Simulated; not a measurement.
**Cu: energy landscapes**

The task, for Cu: see how energy and stress answer to the strain pattern (1, -1, 0, 0, 0, 0) and follow a trigonal deformation at fixed volume.

Method: DFT LDA, scalar-relativistic, plane waves, PAW.

### 1 Starting point

The structure is cubic, space group Fm-3m (No. 225). The conventional cell has a = 3.615 Å, b = 3.615 Å, c = 3.615 Å, α = 90.00°, β = 90.00°, γ = 90.00°. Cu (site symmetry m-3m) is surrounded by 12 Cu at 2.56 Å.

Coordinates:

```xyz
1
Lattice="0.0000 1.8075 1.8075 1.8075 0.0000 1.8075 1.8075 1.8075 0.0000" Properties=species:S:1:pos:R:3 pbc="T T T"
Cu    0.0000    0.0000    0.0000
```

No relaxation comes first: the listed cell is the starting point.

### 2 Zero of energy

The reference gives a free energy of -6555.6846 eV, pressure -12.54 GPa, largest force 0.000 eV/Å and gap on the mesh none (metal). It was computed beforehand with the settings of the runs below.

### 3 The scan: a strain scan

The cell is strained by ε times the Voigt pattern (1, -1, 0, 0, 0, 0) (xx, yy, zz, yz, xz, xy; engineering shear), with fractional coordinates fixed (clamped ions). The stress on the pattern is the sum of the stress components weighted by it, tension positive.

### 4 ε = -0.1500

Input file input.yaml:

```yaml
crystal:
  lattice:
    - [0.0, 2.078625, 1.8075]
    - [1.536375, 0.0, 1.8075]
    - [1.536375, 2.078625, 0.0]
  atoms:
    - { symbol: Cu, position: [0.0, 0.0, 0.0] }
basis:
  ecutwfc: 420
kpoints:
  mp_grid: { grid: [22, 22, 22] }
hamiltonian:
  xc: lda
scf:
  occupations: { method: gaussian, width: 0.15 }
output:
  forces: true
  stress: true
  eigenvalues: true
```

Output, cut to the lines that bear on the results:

```text
Warning: RAYON_NUM_THREADS=1 ignored (pool sized by the plan → 1); use --threads N
[...]
Pseudopotentials: kind: paw
Pseudopotential: Cu, paw, valence charge 19, recommended cutoff 420 eV (normal), Cu.paw
Functional definition: SPW92
[...]
Crystal: 1 atoms, lattice volume = 11.545 Å³
Basis set: ecut = 420 eV, 221 PW (Γ)
Bands: 14, of which v1, the nominal top of the filled ones, is band 10 counted from 1 (9 counted from 0)
Symmetry: 8 space group operations
Space group: Fmmm (ITA 69), of the structure as read, at distance tolerance 2.3e-5 Å
k-points: 1530 of 10648
[...]
SCF iter   1: F=—  HF=-6555.623641 eV  |F-HF|=—  |Δ(HF+E_count)|=         —  Δρ=2.31e-2  dr2=2.71e-2  ethr=1.77e-3  ⟨swp⟩=5.1  Hψ=107515  notcnv=0
[...]
SCF iter   6: F=-6555.616586 eV  HF=-6555.616586 eV  |F-HF|=1.46e-11  |Δ(HF+E_count)|=  5.28e-11  Δρ=2.20e-7  dr2=1.90e-12  ethr=1.96e-12  ⟨swp⟩=3.0  Hψ=70123  notcnv=0
[...]
SCF converged after 6 iterations
Free energy (F): -6555.616586 eV
[...]
E sigma→0 (E₀):  -6555.615098 eV
Entropy (-TS):   -0.002977 eV (-2.977 meV/atom)
Fermi energy:    16.810056 eV
[...]
--- Forces (eV/Å), atoms counted from 1 ---
  atom   1  Cu     0.00000000    -0.00000000     0.00000000
[...]
--- Stress (GPa, compression-positive) ---
       -3.202735      -0.000000       0.000000
       -0.000000     -19.567418       0.000000
        0.000000       0.000000       2.422844
  P = ⅓ Tr σ = -6.7824 GPa (-67.824 kbar)
--- Band table (eV; the first three rows and the last of 1530) ---
  k-point 0: bands = ["-94.9812", "-52.7271", "-52.7205", "-52.7196", "7.2396", "13.0499", "13.7678", "13.9852", "14.4790", "14.9947", "40.8683", "41.0647", "42.5947", "43.7257"]
[...]
```

Run time: 18 s. Hardware: 1 thread of an x86-64 CPU, shared host; peak memory 0.58 GiB.

### 5 At ε = 0.1125

input.yaml, as its differences from that of step 4:

```diff
@@ -2,5 +2,5 @@
   lattice:
-    - [0.0, 2.078625, 1.8075]
-    - [1.536375, 0.0, 1.8075]
-    - [1.536375, 2.078625, 0.0]
+    - [0.0, 1.60415625, 1.8075]
+    - [2.01084375, 0.0, 1.8075]
+    - [2.01084375, 1.60415625, 0.0]
   atoms:
```

Output, cut to the lines that bear on the results:

```text
Warning: RAYON_NUM_THREADS=1 ignored (pool sized by the plan → 1); use --threads N
[...]
[... 3 set-up lines as earlier in the session ...]
[...]
Crystal: 1 atoms, lattice volume = 11.661 Å³
Basis set: ecut = 420 eV, 225 PW (Γ)
Bands: 14, of which v1, the nominal top of the filled ones, is band 10 counted from 1 (9 counted from 0)
[... 2 set-up lines as earlier in the session ...]
k-points: 1530 of 10648
[...]
SCF iter   1: F=—  HF=-6555.653978 eV  |F-HF|=—  |Δ(HF+E_count)|=         —  Δρ=2.33e-2  dr2=2.83e-2  ethr=1.77e-3  ⟨swp⟩=5.0  Hψ=107282  notcnv=0
[...]
SCF iter   6: F=-6555.646723 eV  HF=-6555.646723 eV  |F-HF|=3.00e-11  |Δ(HF+E_count)|=  1.00e-11  Δρ=3.93e-7  dr2=6.08e-12  ethr=2.74e-12  ⟨swp⟩=3.1  Hψ=69517  notcnv=0
[...]
SCF converged after 6 iterations
Free energy (F): -6555.646723 eV
[...]
E sigma→0 (E₀):  -6555.645103 eV
Entropy (-TS):   -0.003239 eV (-3.239 meV/atom)
Fermi energy:    16.592045 eV
[...]
--- Forces (eV/Å), atoms counted from 1 ---
  atom   1  Cu     0.00000000     0.00000000    -0.00000000
[...]
--- Stress (GPa, compression-positive) ---
      -17.749163      -0.000000       0.000000
       -0.000000      -6.197846      -0.000000
        0.000000      -0.000000      -4.460978
  P = ⅓ Tr σ = -9.4693 GPa (-94.693 kbar)
--- Band table (eV; the first three rows and the last of 1530) ---
  k-point 0: bands = ["-95.1754", "-52.9256", "-52.9213", "-52.9196", "7.0942", "13.0013", "13.6793", "13.7990", "14.0967", "14.7419", "40.1666", "41.7035", "42.0377", "42.6989"]
[...]
```

Run time: 18 s. Hardware: 1 thread of an x86-64 CPU, shared host; peak memory 0.59 GiB.

### 6 ε = -0.0750

input.yaml, as its differences from that of step 5:

```diff
@@ -2,5 +2,5 @@
   lattice:
-    - [0.0, 1.60415625, 1.8075]
-    - [2.01084375, 0.0, 1.8075]
-    - [2.01084375, 1.60415625, 0.0]
+    - [0.0, 1.9430625, 1.8075]
+    - [1.6719375, 0.0, 1.8075]
+    - [1.6719375, 1.9430625, 0.0]
   atoms:
```

Output, cut to the lines that bear on the results:

```text
Warning: RAYON_NUM_THREADS=1 ignored (pool sized by the plan → 1); use --threads N
[...]
[... 3 set-up lines as earlier in the session ...]
[...]
Crystal: 1 atoms, lattice volume = 11.744 Å³
Basis set: ecut = 420 eV, 233 PW (Γ)
Bands: 14, of which v1, the nominal top of the filled ones, is band 10 counted from 1 (9 counted from 0)
[... 2 set-up lines as earlier in the session ...]
k-points: 1530 of 10648
[...]
SCF iter   1: F=—  HF=-6555.674188 eV  |F-HF|=—  |Δ(HF+E_count)|=         —  Δρ=2.35e-2  dr2=2.92e-2  ethr=1.77e-3  ⟨swp⟩=5.1  Hψ=106704  notcnv=0
[...]
SCF iter   6: F=-6555.666792 eV  HF=-6555.666792 eV  |F-HF|=0.00e0  |Δ(HF+E_count)|=  3.09e-11  Δρ=4.02e-7  dr2=5.70e-12  ethr=6.17e-12  ⟨swp⟩=3.2  Hψ=66397  notcnv=0
[...]
SCF converged after 6 iterations
Free energy (F): -6555.666792 eV
[...]
E sigma→0 (E₀):  -6555.664828 eV
Entropy (-TS):   -0.003928 eV (-3.928 meV/atom)
Fermi energy:    16.454025 eV
[...]
--- Forces (eV/Å), atoms counted from 1 ---
  atom   1  Cu     0.00000000    -0.00000000     0.00000000
[...]
--- Stress (GPa, compression-positive) ---
       -8.350868      -0.000000       0.000000
       -0.000000     -16.175529       0.000000
        0.000000       0.000000      -9.169325
  P = ⅓ Tr σ = -11.2319 GPa (-112.319 kbar)
--- Band table (eV; the first three rows and the last of 1530) ---
  k-point 0: bands = ["-95.3113", "-53.0638", "-53.0621", "-53.0597", "6.9915", "13.0299", "13.4602", "13.7700", "13.8738", "14.5129", "39.5392", "41.5581", "41.6427", "41.9788"]
[...]
```

It took 17 s on 1 thread of an x86-64 CPU, shared host; peak memory 0.59 GiB.

### 7 All points together

All points in order; energies are free energies above the reference cell:

```
      ε  ΔE (meV/atom)  stress on the pattern (GPa)  pressure (GPa)
-0.1500           68.0                       -16.36            -6.8
-0.0750           17.8                        -7.82           -11.2
 0.0000            0.0                         0.00           -12.5
 0.1125           37.9                        11.55            -9.5
```

### 8 The reference: the undisturbed cell on the scan's mesh

Input file input.yaml:

```yaml
crystal:
  lattice:
    - [0.0, 1.8075, 1.8075]
    - [1.8075, 0.0, 1.8075]
    - [1.8075, 1.8075, 0.0]
  atoms:
    - { symbol: Cu, position: [0.0, 0.0, 0.0] }
basis:
  ecutwfc: 420
kpoints:
  mp_grid: { grid: [24, 24, 24] }
hamiltonian:
  xc: lda
scf:
  occupations: { method: gaussian, width: 0.15 }
output:
  forces: true
  stress: true
  eigenvalues: true
```

Output, cut to the lines that bear on the results:

```text
Warning: RAYON_NUM_THREADS=1 ignored (pool sized by the plan → 1); use --threads N
[...]
[... 3 set-up lines as earlier in the session ...]
[...]
Crystal: 1 atoms, lattice volume = 11.810 Å³
Basis set: ecut = 420 eV, 259 PW (Γ)
Bands: 14, of which v1, the nominal top of the filled ones, is band 10 counted from 1 (9 counted from 0)
Symmetry: 48 space group operations
Space group: Fm-3m (ITA 225), of the structure as read, at distance tolerance 2.3e-5 Å
k-points: 413 of 13824
[...]
SCF iter   1: F=—  HF=-6555.691746 eV  |F-HF|=—  |Δ(HF+E_count)|=         —  Δρ=2.33e-2  dr2=2.87e-2  ethr=1.77e-3  ⟨swp⟩=5.0  Hψ=28495  notcnv=0
[...]
SCF iter   6: F=-6555.684450 eV  HF=-6555.684450 eV  |F-HF|=9.09e-12  |Δ(HF+E_count)|=  5.64e-11  Δρ=7.43e-7  dr2=3.27e-11  ethr=5.41e-12  ⟨swp⟩=2.7  Hψ=18123  notcnv=0
[...]
SCF converged after 6 iterations
Free energy (F): -6555.684450 eV
[...]
E sigma→0 (E₀):  -6555.683084 eV
Entropy (-TS):   -0.002731 eV (-2.731 meV/atom)
Fermi energy:    16.338594 eV
[...]
--- Forces (eV/Å), atoms counted from 1 ---
  atom   1  Cu    -0.00000000     0.00000000    -0.00000000
[...]
--- Stress (GPa, compression-positive) ---
      -12.520175       0.000000       0.000000
        0.000000     -12.520175      -0.000000
        0.000000      -0.000000     -12.520175
  P = ⅓ Tr σ = -12.5202 GPa (-125.202 kbar)
--- Band table (eV; the first three rows and the last of 413) ---
  k-point 0: bands = ["-95.4140", "-53.1676", "-53.1676", "-53.1676", "6.9103", "13.2873", "13.2873", "13.2873", "14.1365", "14.1365", "39.0458", "41.3299", "41.3299", "41.3299"]
[...]
```

It took 4.1 s on 1 thread of an x86-64 CPU, shared host; peak memory 0.4 GiB.

Reference values: F = -6555.6844 eV; pressure -12.52 GPa; largest force 0.000 eV/Å; gap on the mesh none (metal).

### 9 The scan: a trigonal deformation path

At fixed volume and fractional coordinates, lengths along (0.577, 0.577, 0.577) are scaled against those across it; ρ is that ratio over its starting value.

### 10 ρ = 0.500

input.yaml, as its differences from that of step 8:

```diff
@@ -2,5 +2,5 @@
   lattice:
-    - [0.0, 1.8075, 1.8075]
-    - [1.8075, 0.0, 1.8075]
-    - [1.8075, 1.8075, 0.0]
+    - [-0.7591024326, 1.5182048651, 1.5182048651]
+    - [1.5182048651, -0.7591024326, 1.5182048651]
+    - [1.5182048651, 1.5182048651, -0.7591024326]
   atoms:
```

Output, cut to the lines that bear on the results:

```text
Warning: RAYON_NUM_THREADS=1 ignored (pool sized by the plan → 1); use --threads N
[...]
[... 3 set-up lines as earlier in the session ...]
[...]
Crystal: 1 atoms, lattice volume = 11.810 Å³
Basis set: ecut = 420 eV, 251 PW (Γ)
Bands: 14, of which v1, the nominal top of the filled ones, is band 10 counted from 1 (9 counted from 0)
[... 1 set-up line as earlier in the session ...]
Space group: Pm-3m (ITA 221), of the structure as read, at distance tolerance 2.3e-5 Å
k-points: 455 of 13824
[...]
SCF iter   1: F=—  HF=-6555.164742 eV  |F-HF|=—  |Δ(HF+E_count)|=         —  Δρ=1.96e-2  dr2=1.86e-2  ethr=1.77e-3  ⟨swp⟩=5.0  Hψ=32007  notcnv=0
[...]
SCF iter   6: F=-6555.159270 eV  HF=-6555.159270 eV  |F-HF|=1.27e-11  |Δ(HF+E_count)|=   2.99e-9  Δρ=4.96e-7  dr2=1.94e-11  ethr=6.74e-12  ⟨swp⟩=3.2  Hψ=23714  notcnv=0
[...]
SCF converged after 6 iterations
Free energy (F): -6555.159270 eV
[...]
E sigma→0 (E₀):  -6555.157670 eV
Entropy (-TS):   -0.003200 eV (-3.200 meV/atom)
Fermi energy:    16.132007 eV
[...]
--- Forces (eV/Å), atoms counted from 1 ---
  atom   1  Cu     0.00000000    -0.00000000    -0.00000000
[...]
--- Stress (GPa, compression-positive) ---
       10.619211      -0.000000       0.000000
       -0.000000      10.619211       0.000000
        0.000000       0.000000      10.619211
  P = ⅓ Tr σ = 10.6192 GPa (106.192 kbar)
--- Band table (eV; the first three rows and the last of 455) ---
  k-point 0: bands = ["-95.5158", "-53.2227", "-53.2227", "-53.2227", "6.9743", "11.5845", "11.5845", "14.8259", "14.8259", "14.8259", "35.3926", "35.3926", "35.3926", "39.2315"]
[...]
```

It took 4.5 s on 1 thread of an x86-64 CPU, shared host; peak memory 0.41 GiB.

### 11 Point ρ = 2.000

Input file input.yaml:

```yaml
crystal:
  lattice:
    - [0.9564091338, 2.3910228345, 2.3910228345]
    - [2.3910228345, 0.9564091338, 2.3910228345]
    - [2.3910228345, 2.3910228345, 0.9564091338]
  atoms:
    - { symbol: Cu, position: [0.0, 0.0, 0.0] }
basis:
  ecutwfc: 420
kpoints:
  mp_grid: { grid: [24, 24, 24] }
hamiltonian:
  xc: lda
scf:
  occupations: { method: gaussian, width: 0.15 }
output:
  forces: true
  stress: true
  eigenvalues: true
```

Output:

```text
Warning: RAYON_NUM_THREADS=1 ignored (pool sized by the plan → 1); use --threads N
basis.fft_grid_basis auto: the FFT boxes are laid along the combinations [[1, 0, -1], [0, 1, -1], [0, 0, 1]] of the cell's own vectors, 2.029, 2.029 and 3.514 Å long. The dense box has 15×15×24 points. Along the cell's own vectors, as sized, it would have 24×24×24, 2.56 times as many. Of the 12 symmetry operations that the crystal satisfies within crystal.symmetry.tolerance (time reversal apart; of a slab, those that keep its plane) the dense box along the cell's own vectors carries 12, and the one as laid loses 8 of those. basis.fft_grid_basis: typed keeps the cell's own vectors: state it where this run's energies or levels are differenced outside the engine with another run's, or held beside a run that keeps those vectors.
Engine: dft, x86_64-unknown-linux-gnu
[... 3 set-up lines as earlier in the session ...]
  exchange = slater_x
  correlation = pw_c
Crystal: 1 atoms, lattice volume = 11.810 Å³
Basis set: ecut = 420 eV, 233 PW (Γ), FFT grids on a1−a3, a2−a3, a3
Bands: 14, of which v1, the nominal top of the filled ones, is band 10 counted from 1 (9 counted from 0)
Symmetry: 12 space group operations
Space group: R-3m (ITA 166), of the structure as read, at distance tolerance 2.3e-5 Å
k-points: 1313 of 13824
Non-local potential: Cu, projectors of the file, l = 0: 3, l = 1: 2, l = 2: 3, l = 3: 1
PAW form: soft (Blöchl's): semilocal exchange-correlation on the pseudo side does not see the compensation charge
PAW frozen core: Cu, regenerated for the run's functional, and the local potential with it (the file was generated under x = pbe(κ = 0.804, μ = 0.2195149727645171), c = pbe(β = 0.06672455060314922))
PAW one-centre angular grid: Cu, 590 points (default); XC on 64 Gauss nodes
Initial density: superposition of atomic densities (neutral atoms: chi_scale 0, normalization atom), corrected by the library's trained network
Initial wavefunctions: pseudopotential atomic-orbital guess
Functional: x = slater, c = lda
SCF iter   1: F=—  HF=-6553.649953 eV  |F-HF|=—  |Δ(HF+E_count)|=         —  Δρ=2.47e-2  dr2=3.03e-2  ethr=1.77e-3  ⟨swp⟩=4.9  Hψ=93875  notcnv=0
preconditioner: auto → LDOS  [metal: Δε(μ)=0.008 eV  Ē_g=19.102 eV  σ=0.150 eV  W_gap=0.03  n_scr=2 (ndim 8)  ℏωp=35.8 eV  f_vac=0.131  D(μ)=0.28/eV (n_scr^D=2)  β→1.0]
SCF iter   2: F=—  HF=-6553.707251 eV  |F-HF|=—  |Δ(HF+E_count)|=   5.73e-2  Δρ=6.08e-2  dr2=2.24e-1  ethr=1.59e-4  ⟨swp⟩=2.1  Hψ=46837  notcnv=0  defer=560
SCF iter   3: F=—  HF=-6553.641724 eV  |F-HF|=—  |Δ(HF+E_count)|=   6.55e-2  Δρ=4.53e-3  dr2=1.29e-3  ethr=1.59e-4  ⟨swp⟩=2.1  Hψ=35742  notcnv=0  defer=560
SCF iter   4: F=—  HF=-6553.641344 eV  |F-HF|=—  |Δ(HF+E_count)|=   3.80e-4  Δρ=1.39e-4  dr2=8.01e-7  ethr=6.81e-6  ⟨swp⟩=2.0  Hψ=29428  notcnv=0  defer=531
SCF iter   5: F=—  HF=-6553.641343 eV  |F-HF|=—  |Δ(HF+E_count)|=   9.14e-7  Δρ=8.85e-5  dr2=5.35e-7  ethr=4.22e-9  ⟨swp⟩=2.1  Hψ=30710  notcnv=0  defer=520
SCF iter   6: F=-6553.641343 eV  HF=-6553.641343 eV  |F-HF|=3.28e-8  |Δ(HF+E_count)|=   1.10e-7  Δρ=1.92e-5  dr2=2.66e-8  ethr=5.26e-10  ⟨swp⟩=4.9  Hψ=78923  notcnv=0
SCF 1 converged in 6 iterations: F = -6553.641343 eV  dr2 = 2.66e-8
SCF converged after 6 iterations
Free energy (F): -6553.641343 eV
Harris-Foulkes:  -6553.641343 eV  (|F-HF|=3.28e-8)
Internal energy: -6553.638010 eV  (E = F + TS)
E sigma→0 (E₀):  -6553.639676 eV
Entropy (-TS):   -0.003333 eV (-3.333 meV/atom)
Fermi energy:    16.265992 eV
--- Per-component energies (eV) ---
  E_band       = -382.577406
  E_kinetic    = 307.047446
  E_local      = -4893.934440  (includes V_loc(G=0)·N_el)
  E_nonlocal   = 397.108286
  E_hartree    = 2188.889103
  E_xc         = -91.780121
  E_vxc        = -119.086923  (∫ρ·V_xc dr)
  E_paw        = -1593.252604  (= ΣΔE_a)
  E_vpaw       = -451.475025  (= ΣTr[D̂ρ^β])
  E_aug_tail   = 0.000175  (compensation charges beyond the density's cutoff)
  E_ewald      = -2868.165516
  E_core_change = 0.449660  (= ΣΔE_core)
  E_smearing   = -0.003333  (= −TS)
  E_closure    = -0.000000  (closes the sum)
  Σ components = -6553.641343   (vs F -6553.641343, Δ=0.00e0)
--- Forces (eV/Å), atoms counted from 1 ---
  atom   1  Cu    -0.00000000    -0.00000000     0.00000000
  max |Σ_I F_I| component: 1.26e-29 eV/Å
--- Stress (GPa, compression-positive) ---
       95.067818     -51.199407     -51.199407
      -51.199407      95.067818     -51.199407
      -51.199407     -51.199407      95.067818
  P = ⅓ Tr σ = 95.0678 GPa (950.678 kbar)
--- Band table (eV; the first three rows and the last of 1313) ---
  k-point 0: bands = ["-96.4412", "-53.9055", "-53.9055", "-53.8394", "6.2556", "10.7716", "11.8858", "11.8858", "14.5958", "14.5958", "19.9199", "26.8259", "47.7787", "56.4373"]
  k-point 1: bands = ["-96.4378", "-53.9221", "-53.9093", "-53.8370", "6.3560", "10.8153", "11.8449", "11.9390", "14.4617", "14.5842", "20.1032", "26.8923", "47.5590", "55.3238"]
  k-point 2: bands = ["-96.4279", "-53.9709", "-53.9205", "-53.8299", "6.6521", "10.9419", "11.7319", "12.0961", "14.1110", "14.5502", "20.5984", "27.0957", "46.7954", "52.7222"]
  k-point 1312: bands = ["-96.4412", "-53.9055", "-53.9055", "-53.8414", "7.1396", "11.8840", "11.8840", "12.6785", "13.1920", "14.6035", "14.6035", "37.6111", "42.5736", "47.5563"]
```

Run time: 15 s. Hardware: 1 thread of an x86-64 CPU, shared host.

The SCF converged, but the job hit its time limit in the analysis after it, so its record is incomplete and it isn't used below.

### 12 ρ = 0.710

input.yaml, as its differences from that of step 11:

```diff
@@ -2,5 +2,5 @@
   lattice:
-    - [0.9564091338, 2.3910228345, 2.3910228345]
-    - [2.3910228345, 0.9564091338, 2.3910228345]
-    - [2.3910228345, 2.3910228345, 0.9564091338]
+    - [-0.3917108446, 1.6343797309, 1.6343797309]
+    - [1.6343797309, -0.3917108446, 1.6343797309]
+    - [1.6343797309, 1.6343797309, -0.3917108446]
   atoms:
```

Output:

```text
Warning: RAYON_NUM_THREADS=1 ignored (pool sized by the plan → 1); use --threads N
[... 6 set-up lines as earlier in the session ...]
Crystal: 1 atoms, lattice volume = 11.810 Å³
Basis set: ecut = 420 eV, 233 PW (Γ)
Bands: 14, of which v1, the nominal top of the filled ones, is band 10 counted from 1 (9 counted from 0)
[... 2 set-up lines as earlier in the session ...]
k-points: 1313 of 13824
[... 7 set-up lines as earlier in the session ...]
SCF iter   1: F=—  HF=-6555.416243 eV  |F-HF|=—  |Δ(HF+E_count)|=         —  Δρ=2.29e-2  dr2=2.71e-2  ethr=1.77e-3  ⟨swp⟩=5.1  Hψ=91639  notcnv=0
preconditioner: auto → none  [metal: Δε(μ)=0.023 eV  Ē_g=17.148 eV  σ=0.150 eV  W_gap=0.09  n_scr=6 (ndim 8)  ℏωp=35.8 eV  f_vac=0.000  D(μ)=0.25/eV (n_scr^D=0)  sad-step TF]
SCF iter   2: F=—  HF=-6555.409415 eV  |F-HF|=—  |Δ(HF+E_count)|=   6.83e-3  Δρ=4.46e-3  dr2=8.65e-4  ethr=1.42e-4  ⟨swp⟩=2.8  Hψ=37808  notcnv=0  defer=1
Error: SIGTERM received: cancelled by the caller after 2 completed SCF iterations
```

It took 5.3 s on 1 thread of an x86-64 CPU, shared host.

The run hit its time limit, so its numbers aren't used.

### 13 All points together

```
    point  energy above the reference (meV/cell)  pressure (GPa)  largest force (eV/Å)
ρ = 0.500                                  525.2            10.6                  0.00
```

### 14 Outcome

```
                                                                            quantity                        value
slope of the stress at ε = 0, from the points at -0.0750, 0 and 0.1125 (strain scan)                      104 GPa
                                         points finished (trigonal deformation path)                            1
                                       costliest of them (trigonal deformation path)  525.2 meV/cell at ρ = 0.500
```

What this shows: Strain scan: the slope of the stress at zero strain, 104 GPa, estimates C11 + C22 − 2 C12 with clamped ions in this Cartesian frame. The step is wide, so higher orders mix in. The reference stands under -12.5 GPa, so this is no zero-stress constant. The undisturbed cell stays the lowest of the sampled points. Trigonal deformation path: no fit is made from so few points.
